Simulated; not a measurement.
# AlBH4SSi: a few dozen steps of dynamics

What does AlBH4SSi do in its first 30 fs with a Nosé-Hoover thermostat, with the temperature set to 700 K?

Method: revPBE/6-31G* with D3(BJ) dispersion; program: unnamed code, Gaussian basis.

## (1) Structure used throughout

The structure was relaxed beforehand with PBE0-D4 in a triple-zeta def2 set.

SMILES `[SiH3][B]1[AlH][S]1`, 8 atoms, charge 0, spin multiplicity 1.

Atoms are counted from 1 here; the program's logs count them from 0.

Bond lengths: Si1–B2 1.991 Å, Si1–H5 1.491 Å, Si1–H6 1.491 Å, Si1–H7 1.490 Å, B2–Al3 2.012 Å, B2–S4 1.794 Å, Al3–S4 2.214 Å, Al3–H8 1.573 Å. Angles: B2–Si1–H5 109.3°, B2–Si1–H6 109.3°, B2–Si1–H7 113.8°, H5–Si1–H6 107.5°, H5–Si1–H7 108.3°, H6–Si1–H7 108.3°, Si1–B2–Al3 157.0°, Si1–B2–S4 132.1°, Al3–B2–S4 70.9°, B2–Al3–S4 50.0°, B2–Al3–H8 180.0°, S4–Al3–H8 130.0°, B2–S4–Al3 59.2°.

## (2) Dynamics

in.yaml reads:

```yaml
crystal:
  periodic: [false, false, false]
  atoms:
    - {symbol: Si, position_ang: [-0.389053, 1.405749, -0.631284]}
    - {symbol: B, position_ang: [0.253267, -0.314206, 0.139538]}
    - {symbol: Al, position_ang: [0.107564, -2.166448, 0.911281]}
    - {symbol: S, position_ang: [1.898033, -0.926787, 0.511859]}
    - {symbol: H, position_ang: [-1.161207, 1.130977, -1.876265]}
    - {symbol: H, position_ang: [-1.313906, 2.064525, 0.334307]}
    - {symbol: H, position_ang: [0.703780, 2.363751, -0.960284]}
    - {symbol: H, position_ang: [-0.006176, -3.614660, 1.515151]}
basis:
  gaussian: {orbitals: "6-31G*"}
hamiltonian: {xc: {name: revPBE}, dispersion: d3bj}
md: {timestep: 1 fs, n_steps: 30, ensemble: nvt_nose_hoover, temperature: 700, initial_velocities: maxwell_boltzmann, seed: 953}
```

Run with:

```bash
dft run in.yaml --threads 2 --pin off --events-out ev --progress --plain --max-ram 4352MiB
```

Log, shortened:

```text
Functional definition: revPBE
  name "revPBE"
  cite "Zhang & Yang, Phys. Rev. Lett. 80, 890 (1998) doi:10.1103/PhysRevLett.80.890"
  cite "Perdew, Burke & Ernzerhof, Phys. Rev. Lett. 77, 3865 (1996) doi:10.1103/PhysRevLett.77.3865"
[...]
937 factors; their error is unknown
[...]
mean field -26044.66807413 eV, -957.1238980141 hartree, gradient 6.1e-5 eV, S^2 0.000000; 0 other end points of the search recorded, 0 dependent functions left out
[...]
reference -26044.66813285 eV, -957.1239001720 hartree; 26, 26 occupied and 54, 54 virtual orbitals, 937 factors
md step     0: t =     0.00 fs  T =   700.0 K  F+E_penalty+E_count = -26045.10660446 eV  E_kin = 0.542892 eV  conserved = -26044.56371247 eV  (25 SCF iters)
[...]
md step     7: t =     7.00 fs  T =   420.9 K  F+E_penalty+E_count = -26044.88860434 eV  E_kin = 0.326428 eV  conserved = -26044.56248354 eV  (29 SCF iters, 3 dispersion substeps)
[...]
md step    14: t =    14.00 fs  T =   328.0 K  F+E_penalty+E_count = -26044.81534672 eV  E_kin = 0.254364 eV  conserved = -26044.56234154 eV  (30 SCF iters, 3 dispersion substeps)
[...]
md step    21: t =    21.00 fs  T =   355.2 K  F+E_penalty+E_count = -26044.83382281 eV  E_kin = 0.275510 eV  conserved = -26044.56229335 eV  (29 SCF iters, 3 dispersion substeps)
[...]
md step    28: t =    28.00 fs  T =   511.6 K  F+E_penalty+E_count = -26044.94839889 eV  E_kin = 0.396755 eV  conserved = -26044.56077805 eV  (28 SCF iters, 3 dispersion substeps)
[...]
md step    29: t =    29.00 fs  T =   580.6 K  F+E_penalty+E_count = -26045.00213174 eV  E_kin = 0.450317 eV  conserved = -26044.56206019 eV  (29 SCF iters, 3 dispersion substeps)
[...]
md step    30: t =    30.00 fs  T =   629.9 K  F+E_penalty+E_count = -26045.04034909 eV  E_kin = 0.488515 eV  conserved = -26044.56333097 eV  (27 SCF iters, 3 dispersion substeps)
Total energy: -26045.04040763 eV, -957.1375810180 hartree
Atom 0 at    -0.442976     1.421862    -0.619800 Å, force     0.318618    -0.163314    -0.305593 eV/Å
Atom 1 at     0.365996    -0.317851    -0.039579 Å, force    -0.195696    -0.645005     0.577866 eV/Å
Atom 2 at     0.047432    -2.154780     0.926643 Å, force    -0.003592    -0.049089     0.094272 eV/Å
Atom 3 at     1.958908    -0.953791     0.528456 Å, force    -0.029101     0.191441    -0.156222 eV/Å
Atom 4 at    -1.202053     1.270508    -1.931721 Å, force     0.181700     0.124890     0.290680 eV/Å
Atom 5 at    -1.385176     1.876415     0.451657 Å, force    -0.118185     0.007939     0.030762 eV/Å
Atom 6 at     0.668873     2.432513    -0.715540 Å, force    -0.152589     0.155754    -0.181389 eV/Å
Atom 7 at     0.107759    -3.498157     1.870353 Å, force    -0.001156     0.377383    -0.350376 eV/Å
Dipole moment:    -0.217341    -0.220012     0.037099 e Å
```

It took 47 s on 2 threads of Arm Neoverse V1, shared host.

## (3) Frames and traces

One row in 2; energies are counted from the first frame:

```
time (fs)  T (K)  potential (meV)  conserved (meV)  B2–Al3 (Å)
      0.0    700              0.0             0.00       2.012
      2.0    581             95.6             3.14       1.967
      4.0    497            160.9             3.41       1.927
      6.0    472            178.0             0.71       1.897
      8.0    346            277.6             2.53       1.879
     10.0    218            379.3             4.52       1.876
     12.0    227            371.9             3.90       1.888
     14.0    328            291.3             1.37       1.912
     16.0    347            276.7             0.67       1.945
     18.0    264            345.2             4.33       1.981
     20.0    299            317.3             3.15       2.016
     22.0    394            242.7             0.94       2.045
     24.0    396            244.2             2.79       2.068
     26.0    406            239.8             4.06       2.084
     28.0    512            158.2             2.93       2.094
     30.0    630             66.3             0.38       2.100
```

Positions (Å) and forces (eV/Å) at 30.0 fs:

```xyz
8

Si   -0.443    1.422   -0.620    0.319   -0.163   -0.306
B     0.366   -0.318   -0.040   -0.196   -0.645    0.578
Al    0.047   -2.155    0.927   -0.004   -0.049    0.094
S     1.959   -0.954    0.528   -0.029    0.191   -0.156
H    -1.202    1.271   -1.932    0.182    0.125    0.291
H    -1.385    1.876    0.452   -0.118    0.008    0.031
H     0.669    2.433   -0.716   -0.153    0.156   -0.181
H     0.108   -3.498    1.870   -0.001    0.377   -0.350
```

## (4) Outcome

| quantity | value |
| --- | --- |
| length | 30 steps of 1.0 fs |
| temperature, first and last frame | 700, 630 K |
| temperature, second half | mean 397 K, from 260 to 630 K |
| swing of the potential | 391 meV |
| largest change of the conserved energy | 4.70 meV |
| range of B2–Al3 | 1.875 to 2.100 Å |

What this shows: The temperature starts at 700 K and ranges from 203 to 700 K; in so small a system it swings widely. The conserved energy moves by 4.70 meV, 1.2 % of the potential's swing, so the step is short enough for this stretch. B2–Al3 swings most, by 0.22 Å; no bond breaks. A run of 30 fs gives no averages.
